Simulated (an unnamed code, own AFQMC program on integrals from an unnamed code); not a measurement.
# AlGeH3+ (doublet): quantum Monte Carlo beside coupled cluster, cc-pVTZ

How near does AFQMC come to the top of the ladder for AlGeH3+ (doublet)?

Program: unnamed code, Gaussian basis, and an in-house AFQMC program on its integrals; all values are calculated. Level of theory: cc-pVTZ, frozen cores. These are calculated values, not measurements.

The runs, in order: PBE (unrestricted); CCSD(T) on UHF; r2SCAN (unrestricted); CCSD(T) on UHF; PBE0 (unrestricted); B3LYP (unrestricted); CCSD(T) on UHF; wB97M-V (unrestricted); B2PLYP (unrestricted); Phaseless AFQMC, CISD trial on UHF; Phaseless AFQMC, single-determinant trial on UHF; Free-projection AFQMC, CISD trial on UHF.

## 1. What is computed

The geometry is a PBE0/def2-TZVP stationary point (not a proven minimum) of the parent state, kept for this charge and spin. No spin-orbit coupling is included. The filled d shell of Ge may be among the frozen orbitals whatever the setting's name suggests; the logs give the count.

5 atoms, charge 1, spin multiplicity 2.

Atoms are counted from 1 here; the program's logs count them from 0.

Bond lengths: Ge1–Al2 2.489 Å, Ge1–H3 1.666 Å, Ge1–H4 1.666 Å, Ge1–H5 1.569 Å, Al2–H3 1.966 Å, Al2–H4 1.966 Å. Angles: Al2–Ge1–H3 52.0°, Al2–Ge1–H4 52.0°, Al2–Ge1–H5 136.6°, H3–Ge1–H4 79.6°, H3–Ge1–H5 97.5°, H4–Ge1–H5 97.5°, Ge1–Al2–H3 41.9°, Ge1–Al2–H4 41.9°, H3–Al2–H4 65.7°, Ge1–H3–Al2 86.1°, Ge1–H4–Al2 86.1°.

## 2. PBE (unrestricted)

File in.yaml:

```yaml
crystal:
  periodic: [false, false, false]
  atoms:
    - {symbol: Ge, position_ang: [-0.042193, 0.000000, 0.662306]}
    - {symbol: Al, position_ang: [0.019956, 0.000001, -1.825711]}
    - {symbol: H, position_ang: [0.749707, -1.065978, -0.343663]}
    - {symbol: H, position_ang: [0.749700, 1.065983, -0.343662]}
    - {symbol: H, position_ang: [1.007150, 0.000002, 1.828832]}
basis:
  gaussian: {orbitals: cc-pVTZ}
total_charge: 1
magnetization: {spin_polarized: true, initial_magnetization: 1}
hamiltonian: {xc: {name: PBE}}
output: {orbitals: {seedname: orbitals}}
```

Started as:

```sh
dft run in.yaml --threads 1 --pin off --events-out ev --progress --plain --max-ram 5632MiB --backend cpu
```

Log:

```text
Functional definition: PBE
  name "PBE"
  cite "Perdew, Burke & Ernzerhof, Phys. Rev. Lett. 77, 3865 (1996) doi:10.1103/PhysRevLett.77.3865"
  parent pbe
  parameter kappa = 0.804
  parameter beta = 0.06672455060314922
  exchange = pbe_x(kappa = kappa, mu = beta*pi^2/3)
  correlation = pbe_c(beta = beta)
810 factors; their error is unknown
mean field evaluation 1: about -63137.3412 eV, gradient 2.3e1 eV
mean field evaluation 2: about -63109.2688 eV, gradient 5.6e1 eV
mean field evaluation 4: about -63139.6831 eV, gradient 1.7e1 eV
mean field evaluation 8: about -63142.2358 eV, gradient 7.1e0 eV
mean field evaluation 16: about -63142.8932 eV, gradient 2.0e-1 eV
mean field evaluation 32: about -63142.8901 eV, gradient 4.9e-2 eV
mean field -63142.89652471 eV, -2320.4586474907 hartree, gradient 1.3e-5 eV, S^2 0.758540; 4 other end points of the search recorded, 0 dependent functions left out
reference -63142.89656349 eV, -2320.4586489158 hartree; 24, 23 occupied and 95, 96 virtual orbitals, 810 factors
Total energy: -63142.89656349 eV, -2320.4586489158 hartree
```

Wall time 8 s (1 thread of AMD EPYC 7R13 (Zen 3), shared host); peak memory 1.6 GiB.

From the report: ⟨S²⟩ of the determinant 0.759 (pure doublet: 0.75).

## 3. CCSD(T) on UHF

Edit in.yaml of step 2 so:

```diff
@@ -12,3 +12,2 @@
 magnetization: {spin_polarized: true, initial_magnetization: 1}
-hamiltonian: {xc: {name: PBE}}
-output: {orbitals: {seedname: orbitals}}
+correlation: {method: ccsd_t, electrons: outside_noble_gas, hamiltonian_folder: ham}
```

Started as:

```sh
dft run in.yaml --threads 1 --pin off --events-out ev --progress --plain --max-ram 16896MiB --backend cuda --devices 0, --max-vram 18GiB
```

Log (excerpt; [...] marks lines left out):

```text
Functional definition: HF
  name "HF"
  cite "Fock, Z. Phys. 61, 126 (1930) doi:10.1007/BF01340294"
  parent pbe
[...]
731 factors; integrals over basis functions are off by at most 1.2e-3 eV
[...]
mean field -63095.85618446 eV, -2318.7299468716 hartree, gradient 3.0e-6 eV, S^2 0.989665; 11 other end points of the search recorded, 0 dependent functions left out
determinant -63095.85618446 eV, -2318.7299468716 hartree, with singles and doubles -63101.27344550 eV, -2318.9290275426 hartree
determinant -63095.81683484 eV, -2318.7285007996 hartree, with singles and doubles -63101.25658249 eV, -2318.9284078386 hartree
determinant -63095.78426430 eV, -2318.7273038543 hartree, with singles and doubles -63101.24139560 eV, -2318.9278497305 hartree
determinant -63095.74022962 eV, -2318.7256856099 hartree, with singles and doubles -63101.25098754 eV, -2318.9282022280 hartree
[...]
determinant -63095.85618446 eV, -2318.7299468716 hartree, with singles and doubles -63101.14777674 eV, -2318.9244093010 hartree
determinant -63095.81683484 eV, -2318.7285007996 hartree, with singles and doubles -63101.14759786 eV, -2318.9244027272 hartree
determinant -63095.78426430 eV, -2318.7273038543 hartree, with singles and doubles -63101.12534924 eV, -2318.9235851054 hartree
determinant -63095.74022962 eV, -2318.7256856099 hartree, with singles and doubles -63101.12527426 eV, -2318.9235823503 hartree
19 core orbitals not correlated: weight in the atoms' cores, before any rotation towards them, 1.000 or more for the frozen orbitals, at most 0.000 for the correlated occupied ones
reference -63095.78426430 eV, -2318.7273038543 hartree; 5, 4 occupied and 95, 96 virtual orbitals, 731 factors
second order -4.47929160 eV of doubles, -0.00000000 eV of singles
cycle   1  -5.34108440 eV  change    5.4e-7 eV  update   4.7e-6
perturbative correction -0.25572613 eV, -0.0093977619 hartree
Total energy: -63101.38107483 eV, -2318.9329828476 hartree
```

It took 26 s on 1 × NVIDIA H100 80GB HBM3 with 1 thread of AMD EPYC 7R13 (Zen 3), shared host; peak host memory 1.6 GiB.

From the report: ⟨S²⟩ of the determinant 0.820 (pure doublet: 0.75); correlation -5.5968 eV; T1 0.040; largest double amplitude 0.08.

This run also writes the integrals to the folder ham.

## 4. r2SCAN (unrestricted)

Edit in.yaml of step 3 so:

```diff
@@ -12,2 +12,2 @@
 magnetization: {spin_polarized: true, initial_magnetization: 1}
-correlation: {method: ccsd_t, electrons: outside_noble_gas, hamiltonian_folder: ham}
+hamiltonian: {xc: {name: r2SCAN}}
```

Started as:

```sh
dft run in.yaml --threads 1 --pin off --events-out ev --progress --plain --max-ram 5632MiB --backend cpu
```

Log (excerpt; [...] marks lines left out):

```text
Functional definition: r2SCAN
  name "r2SCAN"
  cite "Furness, Kaplan, Ning, Perdew & Sun, J. Phys. Chem. Lett. 11, 8208 (2020) doi:10.1021/acs.jpclett.0c02405"
  cite "Furness, Kaplan, Ning, Perdew & Sun, J. Phys. Chem. Lett. 11, 9248 (2020) doi:10.1021/acs.jpclett.0c03077"
  parent r2scan
[...]
810 factors; their error is unknown
[...]
mean field -63154.21485275 eV, -2320.8745883743 hartree, gradient 5.4e-6 eV, S^2 0.767497; 3 other end points of the search recorded, 0 dependent functions left out
reference -63154.21486951 eV, -2320.8745889903 hartree; 24, 23 occupied and 95, 96 virtual orbitals, 810 factors
Total energy: -63154.21486951 eV, -2320.8745889903 hartree
```

Wall time 24 s (1 thread of AMD EPYC 7R13 (Zen 3), shared host); peak memory 1.6 GiB.

From the report: ⟨S²⟩ of the determinant 0.767 (pure doublet: 0.75).

## 5. CCSD(T) on UHF

Edit in.yaml of step 4 so:

```diff
@@ -9,5 +9,5 @@
 basis:
-  gaussian: {orbitals: cc-pVTZ}
+  gaussian: {orbitals: def2-TZVPP}
 total_charge: 1
 magnetization: {spin_polarized: true, initial_magnetization: 1}
-hamiltonian: {xc: {name: r2SCAN}}
+correlation: {method: ccsd_t, electrons: outside_noble_gas}
```

Started as:

```sh
dft run in.yaml --threads 1 --pin off --events-out ev --progress --plain --max-ram 16896MiB --backend cuda --devices 0, --max-vram 18GiB
```

Log (excerpt; [...] marks lines left out):

```text
Functional definition: HF
  name "HF"
  cite "Fock, Z. Phys. 61, 126 (1930) doi:10.1007/BF01340294"
  parent pbe
[...]
803 factors; integrals over basis functions are off by at most 1.1e-3 eV
[...]
mean field -63094.67811305 eV, -2318.6866535456 hartree, gradient 1.6e-6 eV, S^2 0.990676; 11 other end points of the search recorded, 0 dependent functions left out
determinant -63094.67811305 eV, -2318.6866535456 hartree, with singles and doubles -63100.10512871 eV, -2318.8860926926 hartree
determinant -63094.63636746 eV, -2318.6851194237 hartree, with singles and doubles -63100.08805436 eV, -2318.8854652220 hartree
determinant -63094.61468367 eV, -2318.6843225592 hartree, with singles and doubles -63100.08184005 eV, -2318.8852368502 hartree
determinant -63094.57110223 eV, -2318.6827209706 hartree, with singles and doubles -63100.08972946 eV, -2318.8855267807 hartree
[...]
determinant -63094.67811305 eV, -2318.6866535456 hartree, with singles and doubles -63099.97616194 eV, -2318.8813532511 hartree
determinant -63094.63636746 eV, -2318.6851194237 hartree, with singles and doubles -63099.97535029 eV, -2318.8813234236 hartree
determinant -63094.61468367 eV, -2318.6843225592 hartree, with singles and doubles -63099.96201521 eV, -2318.8808333684 hartree
determinant -63094.57110223 eV, -2318.6827209706 hartree, with singles and doubles -63099.96114014 eV, -2318.8808012102 hartree
19 core orbitals not correlated: weight in the atoms' cores, before any rotation towards them, 1.000 or more for the frozen orbitals, at most 0.000 for the correlated occupied ones
reference -63094.61468367 eV, -2318.6843225592 hartree; 5, 4 occupied and 108, 109 virtual orbitals, 803 factors
second order -4.49149403 eV of doubles, -0.00000000 eV of singles
cycle   1  -5.34733093 eV  change    6.0e-7 eV  update   4.4e-6
perturbative correction -0.25569479 eV, -0.0093966103 hartree
Total energy: -63100.21770940 eV, -2318.8902299567 hartree
```

It took 26 s on 1 × NVIDIA H100 80GB HBM3 with 1 thread of AMD EPYC 7R13 (Zen 3), shared host; peak host memory 1.6 GiB.

From the report: ⟨S²⟩ of the determinant 0.817 (pure doublet: 0.75); correlation -5.6030 eV; T1 0.039; largest double amplitude 0.08.

## 6. PBE0 (unrestricted)

Edit in.yaml of step 5 so:

```diff
@@ -9,5 +9,6 @@
 basis:
-  gaussian: {orbitals: def2-TZVPP}
+  gaussian: {orbitals: cc-pVTZ}
 total_charge: 1
 magnetization: {spin_polarized: true, initial_magnetization: 1}
-correlation: {method: ccsd_t, electrons: outside_noble_gas}
+hamiltonian: {xc: {name: PBE0}}
+output: {orbitals: {seedname: orbitals}}
```

Started as:

```sh
dft run in.yaml --threads 1 --pin off --events-out ev --progress --plain --max-ram 5632MiB --backend cpu
```

Log (excerpt; [...] marks lines left out):

```text
Functional definition: PBE0
  name "PBE0"
  cite "Adamo & Barone, J. Chem. Phys. 110, 6158 (1999) doi:10.1063/1.478522"
  cite "Perdew, Burke & Ernzerhof, Phys. Rev. Lett. 77, 3865 (1996) doi:10.1103/PhysRevLett.77.3865"
  parent pbe
[...]
879 factors; their error is unknown
[...]
mean field -63144.86751586 eV, -2320.5310800794 hartree, gradient 9.8e-6 eV, S^2 0.785315; 3 other end points of the search recorded, 0 dependent functions left out
reference -63144.86754505 eV, -2320.5310811521 hartree; 24, 23 occupied and 95, 96 virtual orbitals, 879 factors
Total energy: -63144.86754505 eV, -2320.5310811521 hartree
```

Run time: 26 s. Hardware: 1 thread of AMD EPYC 7R13 (Zen 3), shared host; peak memory 1.6 GiB.

From the report: ⟨S²⟩ of the determinant 0.785 (pure doublet: 0.75).

## 7. B3LYP (unrestricted)

Edit in.yaml of step 6 so:

```diff
@@ -12,3 +12,2 @@
 magnetization: {spin_polarized: true, initial_magnetization: 1}
-hamiltonian: {xc: {name: PBE0}}
-output: {orbitals: {seedname: orbitals}}
+hamiltonian: {xc: {name: B3LYP}}
```

Launched as before.

Log (excerpt; [...] marks lines left out):

```text
Functional definition: B3LYP
  name "B3LYP"
  cite "Stephens, Devlin, Chabalowski & Frisch, J. Phys. Chem. 98, 11623 (1994) doi:10.1021/j100096a001"
  cite "Becke, Phys. Rev. A 38, 3098 (1988) doi:10.1103/PhysRevA.38.3098"
  cite "Lee, Yang & Parr, Phys. Rev. B 37, 785 (1988) doi:10.1103/PhysRevB.37.785"
  cite "Vosko, Wilk & Nusair, Can. J. Phys. 58, 1200 (1980) doi:10.1139/p80-159"
[...]
879 factors; their error is unknown
[...]
mean field -63157.11816912 eV, -2320.9812832828 hartree, gradient 1.3e-5 eV, S^2 0.775213; 4 other end points of the search recorded, 0 dependent functions left out
reference -63157.11838992 eV, -2320.9812913971 hartree; 24, 23 occupied and 95, 96 virtual orbitals, 879 factors
Total energy: -63157.11838992 eV, -2320.9812913971 hartree
```

It took 15 s on 1 thread of AMD EPYC 7R13 (Zen 3), shared host; peak memory 1.6 GiB.

From the report: ⟨S²⟩ of the determinant 0.775 (pure doublet: 0.75).

## 8. CCSD(T) on UHF

Edit in.yaml of step 7 so:

```diff
@@ -9,5 +9,5 @@
 basis:
-  gaussian: {orbitals: cc-pVTZ}
+  gaussian: {orbitals: "def2-QZVPP.json"}
 total_charge: 1
 magnetization: {spin_polarized: true, initial_magnetization: 1}
-hamiltonian: {xc: {name: B3LYP}}
+correlation: {method: ccsd_t, electrons: outside_noble_gas}
```

Started as:

```sh
dft run in.yaml --threads 1 --pin off --events-out ev --progress --plain --max-ram 16896MiB --backend cuda --devices 0, --max-vram 18GiB
```

Log (excerpt; [...] marks lines left out):

```text
Functional definition: HF
  name "HF"
  cite "Fock, Z. Phys. 61, 126 (1930) doi:10.1007/BF01340294"
  parent pbe
[...]
1537 factors; integrals over basis functions are off by at most 9.4e-4 eV
[...]
mean field -63096.01564249 eV, -2318.7358068461 hartree, gradient 2.1e-6 eV, S^2 0.996653; 11 other end points of the search recorded, 0 dependent functions left out
determinant -63096.01564249 eV, -2318.7358068461 hartree, with singles and doubles -63101.72026607 eV, -2318.9454478960 hartree
determinant -63095.97466693 eV, -2318.7343010221 hartree, with singles and doubles -63101.70139494 eV, -2318.9447543947 hartree
determinant -63095.94901852 eV, -2318.7333584602 hartree, with singles and doubles -63101.70546233 eV, -2318.9449038686 hartree
determinant -63095.90312643 eV, -2318.7316719572 hartree, with singles and doubles -63101.71289369 eV, -2318.9451769660 hartree
[...]
determinant -63096.01564249 eV, -2318.7358068461 hartree, with singles and doubles -63101.51378337 eV, -2318.9378597966 hartree
determinant -63095.97466693 eV, -2318.7343010221 hartree, with singles and doubles -63101.51194187 eV, -2318.9377921226 hartree
determinant -63095.94901852 eV, -2318.7333584602 hartree, with singles and doubles -63101.50778491 eV, -2318.9376393573 hartree
determinant -63095.90312643 eV, -2318.7316719572 hartree, with singles and doubles -63101.50491982 eV, -2318.9375340670 hartree
19 core orbitals not correlated: weight in the atoms' cores, before any rotation towards them, 1.000 or more for the frozen orbitals, at most 0.000 for the correlated occupied ones
reference -63095.94901852 eV, -2318.7333584602 hartree; 5, 4 occupied and 225, 226 virtual orbitals, 1537 factors
second order -4.76825487 eV of doubles, -0.00000000 eV of singles
cycle   1  -5.55876572 eV  change    6.7e-7 eV  update   4.5e-6
perturbative correction -0.27883132 eV, -0.0102468621 hartree
Total energy: -63101.78661556 eV, -2318.9478861946 hartree
```

Run time: 51 s. Hardware: 1 × NVIDIA H100 80GB HBM3 with 1 thread of AMD EPYC 7R13 (Zen 3), shared host; peak host memory 1.6 GiB.

From the report: ⟨S²⟩ of the determinant 0.822 (pure doublet: 0.75); correlation -5.8376 eV; T1 0.040; largest double amplitude 0.08.

(Continued in part 2 of 2.)
